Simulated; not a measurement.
**InCo3N: energy against volume**

Aim, for InCo3N: follow energy and moments against volume.

Computed with an electronic-structure code (DFT PBE, scalar-relativistic, plane waves, PAW, unless a step's input says otherwise).

3 further runs of the same task are left out: 3 that didn't finish.

## 1. The starting structure

Symmetry: Pm-3m, No. 221, cubic system. The conventional cell has a = 3.827 Å, b = 3.827 Å, c = 3.827 Å, α = 90.00°, β = 90.00°, γ = 90.00°. Around In (site symmetry m-3m) lie 12 Co at 2.71 Å. Co (site symmetry 4/mmm) has 2 N at 1.91 Å as nearest neighbours. N (site symmetry m-3m) is surrounded by 6 Co at 1.91 Å.

Coordinates:

```
CELL_PARAMETERS angstrom
3.82710 0.00000 0.00000
0.00000 3.82710 0.00000
0.00000 0.00000 3.82710
ATOMIC_POSITIONS crystal
In 0.00000 0.00000 0.00000
Co 0.50000 0.50000 0.00000
Co 0.50000 0.00000 0.50000
Co 0.00000 0.50000 0.50000
N 0.50000 0.50000 0.50000
```

The structure comes from the Materials Project (structure only); it is used as listed.

## 2. The base input

Input file input.yaml:

```yaml
crystal:
  lattice:
    - [3.8271013967, 0.0, 0.0]
    - [0.0, 3.8271013967, 0.0]
    - [0.0, 0.0, 3.8271013967]
  atoms:
    - { symbol: In, position: [0.0, 0.0, 0.0] }
    - { symbol: Co, position: [0.5, 0.5, 0.0], spin: 0.95 }
    - { symbol: Co, position: [0.5, 0.0, 0.5], spin: 0.95 }
    - { symbol: Co, position: [0.0, 0.5, 0.5], spin: 0.95 }
    - { symbol: "N", position: [0.5, 0.5, 0.5], spin: 0.12 }
basis:
  ecutwfc: 420
kpoints:
  mp_grid: { grid: [10, 10, 10] }
hamiltonian:
  xc: pbe
scf:
  occupations: { method: gaussian, width: 0.1 }
output:
  forces: true
  stress: true
  eigenvalues: true
  populations: true
magnetization:
  spin_polarized: true
```

Its results, from an earlier run: -4272.0837 eV/atom at zero smearing, pressure 3.45 GPa, largest force 0.000 eV/Å, no gap on the mesh, site moments Co +0.90 (×3), N +0.11 μB, in 12 SCF cycles and 27 s.

## 3. V/V0 = 0.8, start: antiferromagnetic, doubled cell, propagation vector (0, 0, 1/2)

Input file input.yaml:

```yaml
crystal:
  lattice:
    - [3.5527662216, 0.0, 0.0]
    - [0.0, 3.5527662216, 0.0]
    - [0.0, 0.0, 7.1055324432]
  atoms:
    - { symbol: In, position: [0.0, 0.0, 0.0] }
    - { symbol: Co, position: [0.5, 0.5, 0.0], spin: 3.0 }
    - { symbol: Co, position: [0.5, 0.0, 0.25], spin: 3.0 }
    - { symbol: Co, position: [0.0, 0.5, 0.25], spin: 3.0 }
    - { symbol: "N", position: [0.5, 0.5, 0.25] }
    - { symbol: In, position: [0.0, 0.0, 0.5] }
    - { symbol: Co, position: [0.5, 0.5, 0.5], spin: -3.0 }
    - { symbol: Co, position: [0.5, 0.0, 0.75], spin: -3.0 }
    - { symbol: Co, position: [0.0, 0.5, 0.75], spin: -3.0 }
    - { symbol: "N", position: [0.5, 0.5, 0.75] }
basis:
  ecutwfc: 420
kpoints:
  mp_grid: { grid: [10, 10, 5] }
hamiltonian:
  xc: pbe
scf:
  occupations: { method: gaussian, width: 0.1 }
  lower_state_search: "off"
output:
  forces: true
  stress: true
  eigenvalues: true
  populations: true
magnetization:
  spin_polarized: true
```

Started as:

```console
> dft run input.yaml --threads 1 --pin off --max-ram 2560MiB --backend cpu --events-out ev --progress --plain --runs-dir out
```

Log, shortened:

```text
Warning: RAYON_NUM_THREADS=1 ignored (pool sized by the plan → 1); use --threads N
[...]
Pseudopotentials: kind: paw
Pseudopotential: In, paw, valence charge 13, recommended cutoff 420 eV (normal), In.paw
Pseudopotential: Co, paw, valence charge 17, recommended cutoff 420 eV (normal), Co.paw
Pseudopotential: N, paw, valence charge 5, recommended cutoff 420 eV (normal), N.paw
Functional definition: PBE
[...]
Crystal: 10 atoms, lattice volume = 89.687 Å³
Basis set: ecut = 420 eV, 1747 PW (Γ), exchange–correlation on 48×48×96 points (8 copies of the dense FFT grid, shifted against one another)
Bands: 94, of which v1, the nominal top of the filled ones, is band 69 counted from 1 (68 counted from 0)
Symmetry: 8 space group operations
Space group: P4mm (ITA 99), of the structure as read, at distance tolerance 4.5e-5 Å
Magnetic group: BNS 99.168 (UNI 828), of the structure as read, at distance tolerance 4.5e-5 Å
k-points: 63 of 500 (time reversal used)
[...]
Starting moments: Σ|m| = 18 μB on 6 of 10 sites
Starting magnetic order: antiferromagnet; a translation exchanges its spin sublattices: spin-degenerate at every k-point
[...]
SCF iter   1: F=—  HF=-42714.051692 eV  |F-HF|=—  |Δ(HF+E_count)|=         —  Δρ=2.08e-1 (↑2.08e-1 ↓2.08e-1)  dr2=1.54e1  dr2_m=3.04e1  M=0.000 μB ∫|m|=7.540 μB  β_m=0.30  ethr=3.10e-3  ⟨swp⟩=5.5  Hψ=20874  notcnv=0  defer=222
[...]
spin=Collinear: Kerker preconditioning applied to the charge; magnetization (m = ρ↑ − ρ↓) channel mixes plain (no charge-response kernel on spin).
[...]
WARN: the starting moments were not kept: the SCF closed with an absolute magnetisation of 5.8e-5 μB, where they sum to 18 μB in size (6 sites). That is at most 0.1 of that sum. Measured as dr2_m measures the in/out step, that magnetisation stands 1.4e-9 eV from none, at or under the [...]
SCF converged after 28 iterations
Magnetization: 0.0000 μB (69.0000 up, 69.0000 down)
Absolute magnetization: 0.0001 μB (∫|ρ↑−ρ↓|, with the PAW one-centre terms)
Spin contamination: 0.0000 ħ² per cell (⟨S²⟩ above its minimum at these occupations)
[...]
Free energy (F): -42715.852288 eV
[...]
E sigma→0 (E₀):  -42715.830293 eV
Entropy (-TS):   -0.043990 eV (-4.399 meV/atom)
Fermi energy:    23.039358 eV
[...]
--- Forces (eV/Å), atoms counted from 1 ---
  atom   1  In     0.00000000     0.00000000     0.00000009
  atom   2  Co    -0.00000000     0.00000000     0.00000024
  atom   3  Co    -0.00000000     0.00000000    -0.00000012
  atom   4  Co     0.00000000     0.00000000    -0.00000012
  atom   5  N     -0.00000000     0.00000000    -0.00000005
  atom   6  In     0.00000000     0.00000000     0.00000009
  atom   7  Co    -0.00000000     0.00000000     0.00000024
  atom   8  Co    -0.00000000     0.00000000    -0.00000012
[...]
--- Stress (GPa, compression-positive) ---
       80.655855       0.000000       0.000000
        0.000000      80.655855       0.000000
        0.000000       0.000000      80.655696
  P = ⅓ Tr σ = 80.6558 GPa (806.558 kbar)
--- Band table (eV; the first three rows and the last of 126) ---
[...]
--- Löwdin populations: 10 sites ---
  site symbol       q [e]    m [muB]
     0     In     13.4972    -0.0000
     1     Co     16.5064     0.0000
     2     Co     16.5064    -0.0000
     3     Co     16.5064    -0.0000
     4      N      5.6138    -0.0000
     5     In     13.4972     0.0000
     6     Co     16.5064    -0.0000
     7     Co     16.5064     0.0000
     8     Co     16.5064     0.0000
     9      N      5.6138     0.0000
  spilling = 0.005360 (of n_electrons = 138.000000)
```

Wall time 3.2 min (1 thread of Arm Neoverse V2, shared host); peak memory 0.8 GiB.

Result: -4271.5830 eV/atom at zero smearing, pressure 80.66 GPa and no gap on the mesh. The moments have vanished. The log warns that the starting moments were lost.

## 4. V/V0 = 0.86, start: antiferromagnetic, doubled cell, propagation vector (0, 0, 1/2)

input.yaml: that of step 3 with these lines changed.

```diff
@@ -2,5 +2,5 @@
   lattice:
-    - [3.5527662216, 0.0, 0.0]
-    - [0.0, 3.5527662216, 0.0]
-    - [0.0, 0.0, 7.1055324432]
+    - [3.6394530326, 0.0, 0.0]
+    - [0.0, 3.6394530326, 0.0]
+    - [0.0, 0.0, 7.2789060653]
   atoms:
```

Started as:

```console
> dft run input.yaml --threads 1 --pin off --max-ram 2560MiB --backend cpu --events-out ev --progress --plain --runs-dir out
```

Log, shortened:

```text
Warning: RAYON_NUM_THREADS=1 ignored (pool sized by the plan → 1); use --threads N
[...]
[... 5 set-up lines as earlier in the session ...]
[...]
Crystal: 10 atoms, lattice volume = 96.414 Å³
Basis set: ecut = 420 eV, 1841 PW (Γ), exchange–correlation on 50×50×100 points (8 copies of the dense FFT grid, shifted against one another)
Bands: 94, of which v1, the nominal top of the filled ones, is band 69 counted from 1 (68 counted from 0)
[... 1 set-up line as earlier in the session ...]
Space group: P4mm (ITA 99), of the structure as read, at distance tolerance 4.6e-5 Å
Magnetic group: BNS 99.168 (UNI 828), of the structure as read, at distance tolerance 4.6e-5 Å
[...]
  atom   4  Co     0.00000000     0.00000000     0.00000125
  atom   5  N      0.00000000     0.00000000     0.00000282
  atom   6  In     0.00000000     0.00000000    -0.00000061
  atom   7  Co    -0.00000000     0.00000000    -0.00000452
  atom   8  Co     0.00000000     0.00000000     0.00000125
[...]
--- Stress (GPa, compression-positive) ---
       46.759270       0.000000       0.000000
        0.000000      46.759270       0.000000
        0.000000       0.000000      47.132058
  P = ⅓ Tr σ = 46.8835 GPa (468.835 kbar)
--- Band table (eV; the first three rows and the last of 126) ---
[...]
--- Löwdin populations: 10 sites ---
  site symbol       q [e]    m [muB]
     0     In     13.5373    -0.0000
     1     Co     16.4831     0.0000
     2     Co     16.4736     0.4030
     3     Co     16.4736     0.4030
     4      N      5.6622     0.0391
     5     In     13.5373     0.0000
     6     Co     16.4831    -0.0000
     7     Co     16.4736    -0.4030
     8     Co     16.4736    -0.4030
     9      N      5.6622    -0.0391
  spilling = 0.005364 (of n_electrons = 138.000000)
```

Wall time 3.4 min (1 thread of Arm Neoverse V2, shared host); peak memory 0.84 GiB.

Result: -4271.8463 eV/atom at zero smearing, pressure 46.88 GPa and no gap on the mesh. Site moments in spheres: Co +0.38 (×2), Co -0.38 (×2) μB; cell moment 0.00 μB. The log warns that the starting moments were lost.

## 5. V/V0 = 0.96, start: antiferromagnetic, doubled cell, propagation vector (0, 0, 1/2)

input.yaml: that of step 4 with these lines changed.

```diff
@@ -2,5 +2,5 @@
   lattice:
-    - [3.6394530326, 0.0, 0.0]
-    - [0.0, 3.6394530326, 0.0]
-    - [0.0, 0.0, 7.2789060653]
+    - [3.7753774697, 0.0, 0.0]
+    - [0.0, 3.7753774697, 0.0]
+    - [0.0, 0.0, 7.5507549394]
   atoms:
```

Started as:

```console
> dft run input.yaml --threads 1 --pin off --max-ram 2560MiB --backend cpu --events-out ev --progress --plain --runs-dir out
```

Log, shortened:

```text
Warning: RAYON_NUM_THREADS=1 ignored (pool sized by the plan → 1); use --threads N
[...]
[... 5 set-up lines as earlier in the session ...]
[...]
Crystal: 10 atoms, lattice volume = 107.624 Å³
Basis set: ecut = 420 eV, 2065 PW (Γ), exchange–correlation on 54×54×108 points (8 copies of the dense FFT grid, shifted against one another)
Bands: 94, of which v1, the nominal top of the filled ones, is band 69 counted from 1 (68 counted from 0)
[... 1 set-up line as earlier in the session ...]
Space group: P4mm (ITA 99), of the structure as read, at distance tolerance 4.8e-5 Å
Magnetic group: BNS 99.168 (UNI 828), of the structure as read, at distance tolerance 4.8e-5 Å
[...]
  atom   4  Co     0.00000000     0.00000000    -0.05171432
  atom   5  N      0.00000000     0.00000000     0.10766734
  atom   6  In     0.00000000     0.00000000     0.00328303
  atom   7  Co    -0.00000000     0.00000000    -0.00752400
  atom   8  Co     0.00000000     0.00000000    -0.05171432
[...]
--- Stress (GPa, compression-positive) ---
       11.477252       0.000000       0.000000
        0.000000      11.477252       0.000000
        0.000000       0.000000      11.623293
  P = ⅓ Tr σ = 11.5259 GPa (115.259 kbar)
--- Band table (eV; the first three rows and the last of 126) ---
[...]
--- Löwdin populations: 10 sites ---
  site symbol       q [e]    m [muB]
     0     In     13.5905    -0.0049
     1     Co     16.4364     0.5324
     2     Co     16.4341     0.6326
     3     Co     16.4341     0.6326
     4      N      5.7322     0.0521
     5     In     13.5905     0.0049
     6     Co     16.4364    -0.5324
     7     Co     16.4341    -0.6326
     8     Co     16.4341    -0.6326
     9      N      5.7322    -0.0521
  spilling = 0.005400 (of n_electrons = 138.000000)
```

It took 2.9 min on 1 thread of Arm Neoverse V2, shared host; peak memory 0.9 GiB.

Result: -4272.0373 eV/atom at zero smearing, pressure 11.53 GPa, largest force 0.108 eV/Å and no gap on the mesh. Site moments in spheres: Co +0.51, Co +0.61 (×2), Co -0.51, Co -0.61 (×2) μB; cell moment 0.00 μB.

## 6. V/V0 = 1, start: antiferromagnetic, doubled cell, propagation vector (0, 0, 1/2)

input.yaml: that of step 5 with these lines changed.

```diff
@@ -2,5 +2,5 @@
   lattice:
-    - [3.7753774697, 0.0, 0.0]
-    - [0.0, 3.7753774697, 0.0]
-    - [0.0, 0.0, 7.5507549394]
+    - [3.8271013967, 0.0, 0.0]
+    - [0.0, 3.8271013967, 0.0]
+    - [0.0, 0.0, 7.6542027934]
   atoms:
@@ -30,2 +30,6 @@
   populations: true
+  write_density: true
+  write_potential: true
+  elf: true
+  volumetric_format: npy
 magnetization:
```

Started as:

```console
> dft run input.yaml --threads 1 --pin off --max-ram 2560MiB --backend cpu --events-out ev --progress --plain --runs-dir out
```

Log:

```text
Warning: RAYON_NUM_THREADS=1 ignored (pool sized by the plan → 1); use --threads N
Engine: dft, aarch64-unknown-linux-gnu
[... 5 set-up lines as earlier in the session ...]
  parameter kappa = 0.804
  parameter beta = 0.06672455060314922
  exchange = pbe_x(kappa = kappa, mu = beta*pi^2/3)
  correlation = pbe_c(beta = beta)
Crystal: 10 atoms, lattice volume = 112.109 Å³
Basis set: ecut = 420 eV, 2153 PW (Γ), exchange–correlation on 54×54×108 points (8 copies of the dense FFT grid, shifted against one another)
Bands: 94, of which v1, the nominal top of the filled ones, is band 69 counted from 1 (68 counted from 0)
[... 2 set-up lines as earlier in the session ...]
Magnetic group: BNS 99.168 (UNI 828), of the structure as read, at distance tolerance 4.8e-5 Å
k-points: 63 of 500 (time reversal used)
Non-local potential: In, projectors of the file, l = 0: 2, l = 1: 2, l = 2: 2, l = 3: 2
Non-local potential: Co, projectors of the file, l = 0: 3, l = 1: 2, l = 2: 3, l = 3: 1
Non-local potential: N, projectors of the file, l = 0: 2, l = 1: 2, l = 2: 1
PAW form: soft (Blöchl's): semilocal exchange-correlation on the pseudo side does not see the compensation charge
PAW one-centre angular grid: In, 590 points (default); XC on 64 Gauss nodes
PAW one-centre angular grid: Co, 590 points (default); XC on 64 Gauss nodes
PAW one-centre angular grid: N, 110 points (default); XC on 64 Gauss nodes
Initial density: superposition of atomic densities (chi_scale 0.1, normalization cell, long waves kept (reshape's long-wave potential 0.01 eV rms))
Starting moments: Σ|m| = 18 μB on 6 of 10 sites
Starting magnetic order: antiferromagnet; a translation exchanges its spin sublattices: spin-degenerate at every k-point
Initial wavefunctions: pseudopotential atomic-orbital guess
Functional: x = pbe(κ = 0.804, μ = 0.2195149727645171), c = pbe(β = 0.06672455060314922)
SCF iter   1: F=—  HF=-42720.867720 eV  |F-HF|=—  |Δ(HF+E_count)|=         —  Δρ=1.79e-1 (↑1.79e-1 ↓1.79e-1)  dr2=2.37e1  dr2_m=2.54e1  M=0.000 μB ∫|m|=8.471 μB  β_m=0.30  ethr=3.10e-3  ⟨swp⟩=5.0  Hψ=19486  notcnv=0  defer=330
preconditioner: auto → Kerker (q_TF=auto, 2.824 Å⁻¹)  [metal: Δε(μ)=0.016 eV  Ē_g=12.722 eV  σ=0.100 eV  W_gap=0.09  n_scr=38 (ndim 8)  ℏωp=33.3 eV  f_vac=0.000  D(μ)=4.64/eV (n_scr^D=38)]
spin=Collinear: Kerker preconditioning applied to the charge; magnetization (m = ρ↑ − ρ↓) channel mixes plain (no charge-response kernel on spin).
SCF iter   2: F=—  HF=-42717.611855 eV  |F-HF|=—  |Δ(HF+E_count)|=    3.26e0  Δρ=1.37e-1 (↑1.37e-1 ↓1.37e-1)  dr2=2.21e0  dr2_m=1.86e1  M=0.000 μB ∫|m|=9.799 μB  β_m=0.30  ethr=3.10e-3  ⟨swp⟩=3.9  Hψ=12111  notcnv=0  defer=976
Mixer restart at iter 2: flushing history
spin-set hold released at iteration 2 (the charge has settled, or the pull on large starting moments outlasts its swing): the magnetisation degrees of freedom join the quasi-Newton model from the next iteration; the mixer history was flushed
SCF iter   3: F=—  HF=-42718.758266 eV  |F-HF|=—  |Δ(HF+E_count)|=    1.15e0  Δρ=1.16e-1 (↑1.16e-1 ↓1.16e-1)  dr2=4.36e0  dr2_m=1.25e1  M=0.000 μB ∫|m|=9.070 μB  β_m=0.65  ethr=1.60e-3  ⟨swp⟩=2.0  Hψ=7380  notcnv=0  defer=967
SCF iter   4: F=—  HF=-42722.711387 eV  |F-HF|=—  |Δ(HF+E_count)|=    3.95e0  Δρ=1.62e-1 (↑1.62e-1 ↓1.62e-1)  dr2=6.16e1  dr2_m=9.36e0  M=0.000 μB ∫|m|=7.919 μB  β_m=0.35  ethr=1.60e-3  ⟨swp⟩=3.4  Hψ=10624  notcnv=0  defer=963  recentre
SCF iter   5: F=—  HF=-42720.159431 eV  |F-HF|=—  |Δ(HF+E_count)|=    2.55e0  Δρ=5.52e-2 (↑5.52e-2 ↓5.52e-2)  dr2=6.79e-1  dr2_m=2.75e0  M=0.000 μB ∫|m|=7.591 μB  β_m=0.46  ethr=1.60e-3  ⟨swp⟩=3.0  Hψ=12095  notcnv=0  defer=959
SCF iter   6: F=—  HF=-42720.569375 eV  |F-HF|=—  |Δ(HF+E_count)|=   4.10e-1  Δρ=1.83e-2 (↑1.83e-2 ↓1.83e-2)  dr2=5.36e-1  dr2_m=2.04e-1  M=0.000 μB ∫|m|=5.622 μB  β_m=0.59  ethr=4.92e-4  ⟨swp⟩=2.4  Hψ=9450  notcnv=0  defer=953
SCF iter   7: F=—  HF=-42720.588805 eV  |F-HF|=—  |Δ(HF+E_count)|=   1.94e-2  Δρ=9.28e-3 (↑9.28e-3 ↓9.28e-3)  dr2=1.83e-1  dr2_m=3.68e-2  M=0.000 μB ∫|m|=4.978 μB  β_m=0.68  ethr=3.89e-4  ⟨swp⟩=2.1  Hψ=6986  notcnv=0  defer=932
SCF iter   8: F=—  HF=-42720.587927 eV  |F-HF|=—  |Δ(HF+E_count)|=   8.78e-4  Δρ=3.12e-3 (↑3.12e-3 ↓3.12e-3)  dr2=7.40e-3  dr2_m=5.44e-3  M=0.000 μB ∫|m|=4.715 μB  β_m=0.84  ethr=1.32e-4  ⟨swp⟩=1.7  Hψ=5232  notcnv=0  defer=932
SCF iter   9: F=—  HF=-42720.591671 eV  |F-HF|=—  |Δ(HF+E_count)|=   3.74e-3  Δρ=2.84e-3 (↑2.84e-3 ↓2.84e-3)  dr2=1.28e-2  dr2_m=4.40e-3  M=0.000 μB ∫|m|=4.770 μB  β_m=0.84  ethr=5.36e-6  ⟨swp⟩=2.0  Hψ=7025  notcnv=0  defer=932
SCF iter  10: F=—  HF=-42720.592729 eV  |F-HF|=—  |Δ(HF+E_count)|=   1.06e-3  Δρ=3.80e-3 (↑3.80e-3 ↓3.80e-3)  dr2=3.65e-2  dr2_m=4.98e-3  M=0.000 μB ∫|m|=4.729 μB  β_m=0.92  ethr=5.36e-6  ⟨swp⟩=2.0  Hψ=6367  notcnv=0  defer=932  recentre
SCF iter  11: F=—  HF=-42720.591931 eV  |F-HF|=—  |Δ(HF+E_count)|=   7.98e-4  Δρ=7.36e-4 (↑7.36e-4 ↓7.36e-4)  dr2=5.42e-4  dr2_m=4.09e-4  M=0.000 μB ∫|m|=4.633 μB  β_m=0.96  ethr=5.36e-6  ⟨swp⟩=2.0  Hψ=6206  notcnv=0  defer=932
SCF iter  12: F=—  HF=-42720.592141 eV  |F-HF|=—  |Δ(HF+E_count)|=   2.10e-4  Δρ=7.49e-4 (↑7.49e-4 ↓7.49e-4)  dr2=7.48e-4  dr2_m=3.06e-4  M=0.000 μB ∫|m|=4.601 μB  β_m=0.96  ethr=3.92e-7  ⟨swp⟩=2.0  Hψ=8972  notcnv=0  defer=932
SCF iter  13: F=—  HF=-42720.592517 eV  |F-HF|=—  |Δ(HF+E_count)|=   3.76e-4  Δρ=1.82e-3 (↑1.82e-3 ↓1.82e-3)  dr2=9.99e-3  dr2_m=6.65e-4  M=0.000 μB ∫|m|=4.608 μB  β_m=0.98  ethr=3.92e-7  ⟨swp⟩=2.0  Hψ=9395  notcnv=0  defer=932  recentre
SCF iter  14: F=—  HF=-42720.592193 eV  |F-HF|=—  |Δ(HF+E_count)|=   3.24e-4  Δρ=5.55e-4 (↑5.55e-4 ↓5.55e-4)  dr2=8.46e-4  dr2_m=7.75e-5  M=0.000 μB ∫|m|=4.600 μB  β_m=0.99  ethr=3.92e-7  ⟨swp⟩=2.0  Hψ=9427  notcnv=0  defer=932
SCF iter  15: F=—  HF=-42720.592180 eV  |F-HF|=—  |Δ(HF+E_count)|=   1.25e-5  Δρ=1.62e-4 (↑1.62e-4 ↓1.62e-4)  dr2=7.91e-5  dr2_m=1.38e-6  M=0.000 μB ∫|m|=4.613 μB  β_m=0.81  ethr=3.92e-7  ⟨swp⟩=2.0  Hψ=6485  notcnv=0  defer=932
SCF iter  16: F=—  HF=-42720.591700 eV  |F-HF|=—  |Δ(HF+E_count)|=   4.81e-4  Δρ=3.09e-5 (↑3.09e-5 ↓3.09e-5)  dr2=1.59e-6  dr2_m=4.81e-7  M=0.000 μB ∫|m|=4.617 μB  β_m=0.91  ethr=5.73e-8  ⟨swp⟩=2.0  Hψ=8017  notcnv=0  defer=932
SCF iter  17: F=—  HF=-42720.591700 eV  |F-HF|=—  |Δ(HF+E_count)|=   5.59e-7  Δρ=1.59e-5 (↑1.59e-5 ↓1.59e-5)  dr2=4.77e-7  dr2_m=5.32e-8  M=0.000 μB ∫|m|=4.619 μB  β_m=0.90  ethr=1.15e-9  ⟨swp⟩=2.0  Hψ=7899  notcnv=0  defer=932
SCF iter  18: F=—  HF=-42720.591700 eV  |F-HF|=—  |Δ(HF+E_count)|=   3.31e-8  Δρ=1.43e-5 (↑1.43e-5 ↓1.43e-5)  dr2=6.83e-7  dr2_m=2.22e-8  M=0.000 μB ∫|m|=4.620 μB  β_m=0.89  ethr=3.46e-10  ⟨swp⟩=2.0  Hψ=9234  notcnv=0  defer=932
```

Run time: 2.9 min. Hardware: 1 thread of Arm Neoverse V2, shared host.

It was stopped at the time limit.

[end of part 1 of 2]
